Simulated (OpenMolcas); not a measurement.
# At⁵⁺: CASSCF and CASPT2 terms and fine-structure levels, part 2 of 2

Wanted: the level scheme of At⁵⁺ from active-space wave functions, then second-order correlation under several settings.

OpenMolcas 26.06; ANO-R1, X2C, active space 2 electrons in 4 orbitals (6s 6p), orbitals: per spin and parity. The steps go on from the part before.

## (8) CASPT2: IPEA 0.25, imaginary shift 0.1 (closed shells correlated: 5d)

a.inp reads:

```
>>> COPY JOB001 $Project.JobIph
&CASPT2
Multistate=3 1 2 3
Frozen=15 19
IPEA=0.25
Imaginary=0.1
MaxIter=60
WThr=0.0 0.3 0.05
PrWF=0.5
NoMix
>>> COPY JOB002 $Project.JobIph
&CASPT2
Multistate=7 1 2 3 4 5 6 7
Frozen=15 19
IPEA=0.25
Imaginary=0.1
MaxIter=60
WThr=0.0 0.3 0.05
PrWF=0.5
NoMix
>>> COPY JOB003 $Project.JobIph
&CASPT2
Multistate=3 1 2 3
Frozen=15 19
IPEA=0.25
Imaginary=0.1
MaxIter=60
WThr=0.0 0.3 0.05
PrWF=0.5
NoMix
>>> COPY JOB004 $Project.JobIph
&CASPT2
Multistate=3 1 2 3
Frozen=15 19
IPEA=0.25
Imaginary=0.1
MaxIter=60
WThr=0.0 0.3 0.05
PrWF=0.5
NoMix
```

Log:

```text
Orbital specifications:
      -----------------------

      Symmetry species                           1   2
                                                ag  au
      Frozen orbitals                           15  19
      Inactive orbitals                          5   0
      Active orbitals                            1   3
      Secondary orbitals                         6  10
      Deleted orbitals                           0   0
      Number of basis functions                 27  32
Type of calculation                        MS-CASPT2
      Fock operator                              state-specific
      IPEA shift                                 0.25
      Real shift                                 0.00
      Imaginary shift                            0.10
      The input orbitals will be transformed to quasi-canonical
Reference energy:      -22861.2337191989
      E2 (Non-variational):      -0.2893431516
      Shift correction:          -0.0001088385
      E2 (Variational):          -0.2894519902
      Total energy:          -22861.5231711891
      Residual norm:              0.0000004089
      Reference weight:           0.95051
      Contributions to the CASPT2 correlation energy
      Active & Virtual Only:         -0.0033051249
      One Inactive Excited:          -0.0738563220
      Two Inactive Excited:          -0.2121817047
Reference energy:      -22861.2337191989
      E2 (Non-variational):      -0.2893431516
      Shift correction:          -0.0001088385
      E2 (Variational):          -0.2894519902
      Total energy:          -22861.5231711891
      Residual norm:              0.0000004089
      Reference weight:           0.95051
      Contributions to the CASPT2 correlation energy
      Active & Virtual Only:         -0.0033051249
      One Inactive Excited:          -0.0738563220
      Two Inactive Excited:          -0.2121817047
::    CASPT2 Root  1     Total energy: -22861.52317119
::    CASPT2 Root  2     Total energy: -22861.52317119
::    CASPT2 Root  3     Total energy: -22861.52317119
::    MS-CASPT2 Root  1     Total energy: -22861.52317119
::    MS-CASPT2 Root  2     Total energy: -22861.52317119
::    MS-CASPT2 Root  3     Total energy: -22861.52317119
Orbital specifications:
      -----------------------

      Symmetry species                           1   2
                                                ag  au
      Frozen orbitals                           15  19
      Inactive orbitals                          5   0
      Active orbitals                            1   3
      Secondary orbitals                         6  10
      Deleted orbitals                           0   0
      Number of basis functions                 27  32
Type of calculation                        MS-CASPT2
      Fock operator                              state-specific
      IPEA shift                                 0.25
      Real shift                                 0.00
      Imaginary shift                            0.10
      The input orbitals will be transformed to quasi-canonical
Reference energy:      -22862.3792401467
      E2 (Non-variational):      -0.2939930706
      Shift correction:          -0.0000852008
      E2 (Variational):          -0.2940782714
      Total energy:          -22862.6733184181
      Residual norm:              0.0000000250
      Reference weight:           0.95374
      Contributions to the CASPT2 correlation energy
      Active & Virtual Only:         -0.0026765470
      One Inactive Excited:          -0.0768913111
      Two Inactive Excited:          -0.2144252124
Reference energy:      -22861.1790314698
      E2 (Non-variational):      -0.3209917494
      Shift correction:          -0.0009531389
      E2 (Variational):          -0.3219448883
      Total energy:          -22861.5009763581
      Residual norm:              0.0000000141
      Reference weight:           0.90645
      Contributions to the CASPT2 correlation energy
      Active & Virtual Only:         -0.0361214920
      One Inactive Excited:          -0.0726940948
      Two Inactive Excited:          -0.2121761625
::    CASPT2 Root  1     Total energy: -22862.67331842
::    CASPT2 Root  2     Total energy: -22861.50097636
::    CASPT2 Root  3     Total energy: -22861.50102340
::    CASPT2 Root  4     Total energy: -22861.50097621
::    CASPT2 Root  5     Total energy: -22861.50099238
::    CASPT2 Root  6     Total energy: -22861.50098808
::    CASPT2 Root  7     Total energy: -22861.39315250
::    MS-CASPT2 Root  1     Total energy: -22862.67565806
::    MS-CASPT2 Root  2     Total energy: -22861.50104963
::    MS-CASPT2 Root  3     Total energy: -22861.50099445
::    MS-CASPT2 Root  4     Total energy: -22861.50097654
::    MS-CASPT2 Root  5     Total energy: -22861.50097633
::    MS-CASPT2 Root  6     Total energy: -22861.50097621
::    MS-CASPT2 Root  7     Total energy: -22861.39079612
Orbital specifications:
      -----------------------

      Symmetry species                           1   2
                                                ag  au
      Frozen orbitals                           15  19
      Inactive orbitals                          5   0
      Active orbitals                            1   3
      Secondary orbitals                         6  10
      Deleted orbitals                           0   0
      Number of basis functions                 27  32
Type of calculation                        MS-CASPT2
      Fock operator                              state-specific
      IPEA shift                                 0.25
      Real shift                                 0.00
      Imaginary shift                            0.10
      The input orbitals will be transformed to quasi-canonical
Reference energy:      -22861.8739447339
      E2 (Non-variational):      -0.2702102941
      Shift correction:          -0.0000835531
      E2 (Variational):          -0.2702938473
      Total energy:          -22862.1442385812
      Residual norm:              0.0000000471
      Reference weight:           0.95725
      Contributions to the CASPT2 correlation energy
      Active & Virtual Only:         -0.0030014583
      One Inactive Excited:          -0.0540761119
      Two Inactive Excited:          -0.2131327239
Reference energy:      -22861.8739447339
      E2 (Non-variational):      -0.2702102941
      Shift correction:          -0.0000835531
      E2 (Variational):          -0.2702938473
      Total energy:          -22862.1442385812
      Residual norm:              0.0000000471
      Reference weight:           0.95725
      Contributions to the CASPT2 correlation energy
      Active & Virtual Only:         -0.0030014583
      One Inactive Excited:          -0.0540761119
      Two Inactive Excited:          -0.2131327239
::    CASPT2 Root  1     Total energy: -22862.14423858
::    CASPT2 Root  2     Total energy: -22862.14423858
::    CASPT2 Root  3     Total energy: -22862.14423858
::    MS-CASPT2 Root  1     Total energy: -22862.14423858
::    MS-CASPT2 Root  2     Total energy: -22862.14423858
::    MS-CASPT2 Root  3     Total energy: -22862.14423858
Orbital specifications:
      -----------------------

      Symmetry species                           1   2
                                                ag  au
      Frozen orbitals                           15  19
      Inactive orbitals                          5   0
      Active orbitals                            1   3
      Secondary orbitals                         6  10
      Deleted orbitals                           0   0
      Number of basis functions                 27  32
Type of calculation                        MS-CASPT2
      Fock operator                              state-specific
      IPEA shift                                 0.25
      Real shift                                 0.00
      Imaginary shift                            0.10
      The input orbitals will be transformed to quasi-canonical
Reference energy:      -22861.6776790623
      E2 (Non-variational):      -0.3396466712
      Shift correction:          -0.0001844538
      E2 (Variational):          -0.3398311250
      Total energy:          -22862.0175101873
      Residual norm:              0.0000002830
      Reference weight:           0.93509
      Contributions to the CASPT2 correlation energy
      Active & Virtual Only:         -0.0195102047
      One Inactive Excited:          -0.1071439473
      Two Inactive Excited:          -0.2129925192
Reference energy:      -22861.6776790623
      E2 (Non-variational):      -0.3396466712
      Shift correction:          -0.0001844538
      E2 (Variational):          -0.3398311250
      Total energy:          -22862.0175101873
      Residual norm:              0.0000002830
      Reference weight:           0.93509
      Contributions to the CASPT2 correlation energy
      Active & Virtual Only:         -0.0195102047
      One Inactive Excited:          -0.1071439473
      Two Inactive Excited:          -0.2129925192
::    CASPT2 Root  1     Total energy: -22862.01751019
::    CASPT2 Root  2     Total energy: -22862.01751019
::    CASPT2 Root  3     Total energy: -22862.01751019
::    MS-CASPT2 Root  1     Total energy: -22862.01751019
::    MS-CASPT2 Root  2     Total energy: -22862.01751019
::    MS-CASPT2 Root  3     Total energy: -22862.01751019
```

Time for this run: 1.5 s (1 thread, shared host).

SS-CASPT2: lowest energy less the reference's lowest, -0.2941 hartree; reference weights 0.906 to 0.957. These are the single-state energies of the run (the lines without MS-).

Fine-structure levels, from the RASSI matrix with the averaged CASPT2 term energies on its diagonal:

| Configuration | Term | J | E (eV) | g | Leading % |
| --- | --- | --- | --- | --- | --- |
| 6s² | ¹S | 0 | 0.0000 |  | 100 |
| 6s 6p | ³P° | 0 | 11.140 |  | 100 |
| 6s 6p | ³P° | 1 | 11.957 | 1.440 | 88 |
| 6s 6p | ³P° | 2 | 16.045 | 1.501 | 100 |
| 6s 6p | ¹P° | 1 | 18.676 | 1.061 | 88 |
| 6p² | ³P | 0 | 25.935 |  | 80 |
| 6p² | ³P | 1 | 29.720 | 1.501 | 100 |
| 6p² | ¹D | 2 | 30.115 | 1.197 | 61 |
| 6p² | ³P | 2 | 34.698 | 1.305 | 61 |
| 6p² | ¹S | 0 | 37.055 |  | 80 |

## (9) CASPT2: IPEA 0.25, imaginary shift 0.1 (closed shells correlated: 4f 5s 5p 5d)

Changes to a.inp since step 8:

```diff
@@ -3,3 +3,3 @@
 Multistate=3 1 2 3
-Frozen=15 19
+Frozen=14 9
 IPEA=0.25
@@ -13,3 +13,3 @@
 Multistate=7 1 2 3 4 5 6 7
-Frozen=15 19
+Frozen=14 9
 IPEA=0.25
@@ -23,3 +23,3 @@
 Multistate=3 1 2 3
-Frozen=15 19
+Frozen=14 9
 IPEA=0.25
@@ -33,3 +33,3 @@
 Multistate=3 1 2 3
-Frozen=15 19
+Frozen=14 9
 IPEA=0.25
```

Log:

```text
Orbital specifications:
      -----------------------

      Symmetry species                           1   2
                                                ag  au
      Frozen orbitals                           14   9
      Inactive orbitals                          6  10
      Active orbitals                            1   3
      Secondary orbitals                         6  10
      Deleted orbitals                           0   0
      Number of basis functions                 27  32
Type of calculation                        MS-CASPT2
      Fock operator                              state-specific
      IPEA shift                                 0.25
      Real shift                                 0.00
      Imaginary shift                            0.10
      The input orbitals will be transformed to quasi-canonical
Reference energy:      -22861.2337191989
      E2 (Non-variational):      -0.3719489914
      Shift correction:          -0.0001148960
      E2 (Variational):          -0.3720638874
      Total energy:          -22861.6057830863
      Residual norm:              0.0000004168
      Reference weight:           0.94448
      Contributions to the CASPT2 correlation energy
      Active & Virtual Only:         -0.0033037328
      One Inactive Excited:          -0.0775813625
      Two Inactive Excited:          -0.2910638961
Reference energy:      -22861.2337191989
      E2 (Non-variational):      -0.3719489914
      Shift correction:          -0.0001148960
      E2 (Variational):          -0.3720638874
      Total energy:          -22861.6057830863
      Residual norm:              0.0000004168
      Reference weight:           0.94448
      Contributions to the CASPT2 correlation energy
      Active & Virtual Only:         -0.0033037328
      One Inactive Excited:          -0.0775813625
      Two Inactive Excited:          -0.2910638961
::    CASPT2 Root  1     Total energy: -22861.60578309
::    CASPT2 Root  2     Total energy: -22861.60578309
::    CASPT2 Root  3     Total energy: -22861.60578309
::    MS-CASPT2 Root  1     Total energy: -22861.60578309
::    MS-CASPT2 Root  2     Total energy: -22861.60578309
::    MS-CASPT2 Root  3     Total energy: -22861.60578309
Orbital specifications:
      -----------------------

      Symmetry species                           1   2
                                                ag  au
      Frozen orbitals                           14   9
      Inactive orbitals                          6  10
      Active orbitals                            1   3
      Secondary orbitals                         6  10
      Deleted orbitals                           0   0
      Number of basis functions                 27  32
Type of calculation                        MS-CASPT2
      Fock operator                              state-specific
      IPEA shift                                 0.25
      Real shift                                 0.00
      Imaginary shift                            0.10
      The input orbitals will be transformed to quasi-canonical
Reference energy:      -22862.3792401467
      E2 (Non-variational):      -0.3765011497
      Shift correction:          -0.0000910422
      E2 (Variational):          -0.3765921919
      Total energy:          -22862.7558323386
      Residual norm:              0.0000000365
      Reference weight:           0.94773
      Contributions to the CASPT2 correlation energy
      Active & Virtual Only:         -0.0026772762
      One Inactive Excited:          -0.0807856852
      Two Inactive Excited:          -0.2930381883
Reference energy:      -22861.1790314698
      E2 (Non-variational):      -0.4046444878
      Shift correction:          -0.0009601689
      E2 (Variational):          -0.4056046567
      Total energy:          -22861.5846361265
      Residual norm:              0.0000000206
      Reference weight:           0.90081
      Contributions to the CASPT2 correlation energy
      Active & Virtual Only:         -0.0361382383
      One Inactive Excited:          -0.0772817806
      Two Inactive Excited:          -0.2912244689
::    CASPT2 Root  1     Total energy: -22862.75583234
::    CASPT2 Root  2     Total energy: -22861.58463613
::    CASPT2 Root  3     Total energy: -22861.58468224
::    CASPT2 Root  4     Total energy: -22861.58463598
::    CASPT2 Root  5     Total energy: -22861.58465115
::    CASPT2 Root  6     Total energy: -22861.58464693
::    CASPT2 Root  7     Total energy: -22861.47842835
::    MS-CASPT2 Root  1     Total energy: -22862.75825288
::    MS-CASPT2 Root  2     Total energy: -22861.58472102
::    MS-CASPT2 Root  3     Total energy: -22861.58465085
::    MS-CASPT2 Root  4     Total energy: -22861.58463613
::    MS-CASPT2 Root  5     Total energy: -22861.58463598
::    MS-CASPT2 Root  6     Total energy: -22861.58462695
::    MS-CASPT2 Root  7     Total energy: -22861.47598930
Orbital specifications:
      -----------------------

      Symmetry species                           1   2
                                                ag  au
      Frozen orbitals                           14   9
      Inactive orbitals                          6  10
      Active orbitals                            1   3
      Secondary orbitals                         6  10
      Deleted orbitals                           0   0
      Number of basis functions                 27  32
Type of calculation                        MS-CASPT2
      Fock operator                              state-specific
      IPEA shift                                 0.25
      Real shift                                 0.00
      Imaginary shift                            0.10
      The input orbitals will be transformed to quasi-canonical
Reference energy:      -22861.8739447339
      E2 (Non-variational):      -0.3531211309
      Shift correction:          -0.0000895630
      E2 (Variational):          -0.3532106938
      Total energy:          -22862.2271554278
      Residual norm:              0.0000000505
      Reference weight:           0.95114
      Contributions to the CASPT2 correlation energy
      Active & Virtual Only:         -0.0030076966
      One Inactive Excited:          -0.0579036051
      Two Inactive Excited:          -0.2922098292
Reference energy:      -22861.8739447339
      E2 (Non-variational):      -0.3531211309
      Shift correction:          -0.0000895630
      E2 (Variational):          -0.3532106938
      Total energy:          -22862.2271554277
      Residual norm:              0.0000000505
      Reference weight:           0.95114
      Contributions to the CASPT2 correlation energy
      Active & Virtual Only:         -0.0030076966
      One Inactive Excited:          -0.0579036051
      Two Inactive Excited:          -0.2922098292
::    CASPT2 Root  1     Total energy: -22862.22715543
::    CASPT2 Root  2     Total energy: -22862.22715543
::    CASPT2 Root  3     Total energy: -22862.22715543
::    MS-CASPT2 Root  1     Total energy: -22862.22715543
::    MS-CASPT2 Root  2     Total energy: -22862.22715543
::    MS-CASPT2 Root  3     Total energy: -22862.22715543
Orbital specifications:
      -----------------------

      Symmetry species                           1   2
                                                ag  au
      Frozen orbitals                           14   9
      Inactive orbitals                          6  10
      Active orbitals                            1   3
      Secondary orbitals                         6  10
      Deleted orbitals                           0   0
      Number of basis functions                 27  32
Type of calculation                        MS-CASPT2
      Fock operator                              state-specific
      IPEA shift                                 0.25
      Real shift                                 0.00
      Imaginary shift                            0.10
      The input orbitals will be transformed to quasi-canonical
Reference energy:      -22861.6776790623
      E2 (Non-variational):      -0.4236070823
      Shift correction:          -0.0001905976
      E2 (Variational):          -0.4237976799
      Total energy:          -22862.1014767422
      Residual norm:              0.0000009652
      Reference weight:           0.92914
      Contributions to the CASPT2 correlation energy
      Active & Virtual Only:         -0.0194917780
      One Inactive Excited:          -0.1117918971
      Two Inactive Excited:          -0.2923234072
Reference energy:      -22861.6776790623
      E2 (Non-variational):      -0.4236070823
      Shift correction:          -0.0001905976
      E2 (Variational):          -0.4237976799
      Total energy:          -22862.1014767422
      Residual norm:              0.0000009652
      Reference weight:           0.92914
      Contributions to the CASPT2 correlation energy
      Active & Virtual Only:         -0.0194917780
      One Inactive Excited:          -0.1117918971
      Two Inactive Excited:          -0.2923234072
::    CASPT2 Root  1     Total energy: -22862.10147674
::    CASPT2 Root  2     Total energy: -22862.10147674
::    CASPT2 Root  3     Total energy: -22862.10147674
::    MS-CASPT2 Root  1     Total energy: -22862.10147674
::    MS-CASPT2 Root  2     Total energy: -22862.10147674
::    MS-CASPT2 Root  3     Total energy: -22862.10147674
```

Time for this run: 2.2 s (1 thread, shared host).

SS-CASPT2: lowest energy less the reference's lowest, -0.3766 hartree; reference weights 0.901 to 0.951. These are the single-state energies of the run (the lines without MS-).

Fine-structure levels, from the RASSI matrix with the averaged CASPT2 term energies on its diagonal:

| Configuration | Term | J | E (eV) | g | Leading % |
| --- | --- | --- | --- | --- | --- |
| 6s² | ¹S | 0 | 0.0000 |  | 100 |
| 6s 6p | ³P° | 0 | 11.129 |  | 100 |
| 6s 6p | ³P° | 1 | 11.943 | 1.440 | 88 |
| 6s 6p | ³P° | 2 | 16.034 | 1.501 | 100 |
| 6s 6p | ¹P° | 1 | 18.640 | 1.061 | 88 |
| 6p² | ³P | 0 | 25.918 |  | 80 |
| 6p² | ³P | 1 | 29.717 | 1.501 | 100 |
| 6p² | ¹D | 2 | 30.095 | 1.195 | 61 |
| 6p² | ³P | 2 | 34.684 | 1.306 | 61 |
| 6p² | ¹S | 0 | 36.994 |  | 80 |

## (10) The methods side by side

A. CASSCF
B. SS-CASPT2, IPEA 0.25, imaginary shift 0.1 (closed shells correlated: 5d)
C. SS-CASPT2, IPEA 0.25, imaginary shift 0.1 (closed shells correlated: 4f 5s 5p 5d)

Energies in eV above each method's lowest level.

```tsv
level	A	B	C
6s² ¹S₀	0.0000	0.0000	0.0000
6s 6p ³P°₀	10.4925	11.140	11.129
6s 6p ³P°₁	11.4934	11.957	11.943
6s 6p ³P°₂	15.3976	16.045	16.034
6s 6p ¹P°₁	19.7373	18.676	18.640
6p² ³P₀	25.9579	25.935	25.918
6p² ³P₁	29.5938	29.720	29.717
6p² ¹D₂	30.4848	30.115	30.095
6p² ³P₂	34.9614	34.698	34.684
6p² ¹S₀	37.5728	37.055	36.994
```

## (11) Outcome

What follows sums up all 2 parts.

| quantity | value |
| --- | --- |
| method | SS-CASPT2, IPEA 0.25, imaginary shift 0.1 (closed shells correlated: 5d) |
| lowest level | 6s² ¹S₀, 100 % of that term |
| ground level listed by NIST | 1S0 |
| first excited level | 6s 6p ³P°₀ at 11.140 eV |
| spin-orbit lowering of the lowest level | 0.0127 eV |
| strongest of the lines computed, by gA, at CASSCF energies | 6s 6p ¹P°₁ → 6s² ¹S₀, 62.82 nm, A = 1.63e+10 s⁻¹ |

What each method costs and misses:

```tsv
method	time of its own steps	time with the reference	mean absolute difference from method B (cm-1)
A. CASSCF	14 s	14 s	3300
B. SS-CASPT2, IPEA 0.25, imaginary shift 0.1, +5d	1.5 s	16 s	0
C. SS-CASPT2, IPEA 0.25, imaginary shift 0.1, +4f 5s 5p 5d	2.2 s	17 s	150
```

Times are of one thread on a shared host.

In words: Only the configurations of the active space and the roots asked for are present. CASPT2 does not keep the components of a term degenerate, and the means are used. No d shell is active. The basis is small and contracted for the neutral atom, so it is rough for this charge. Spin-orbit splittings of 6p shells come out too small at this level. Only valence configurations of the active space appear, up to the ionisation limit; * or ° marks odd parity.

Timing: 3 timed runs behind this took 1.5 to 14 s of wall time each, on one thread (processor not recorded).
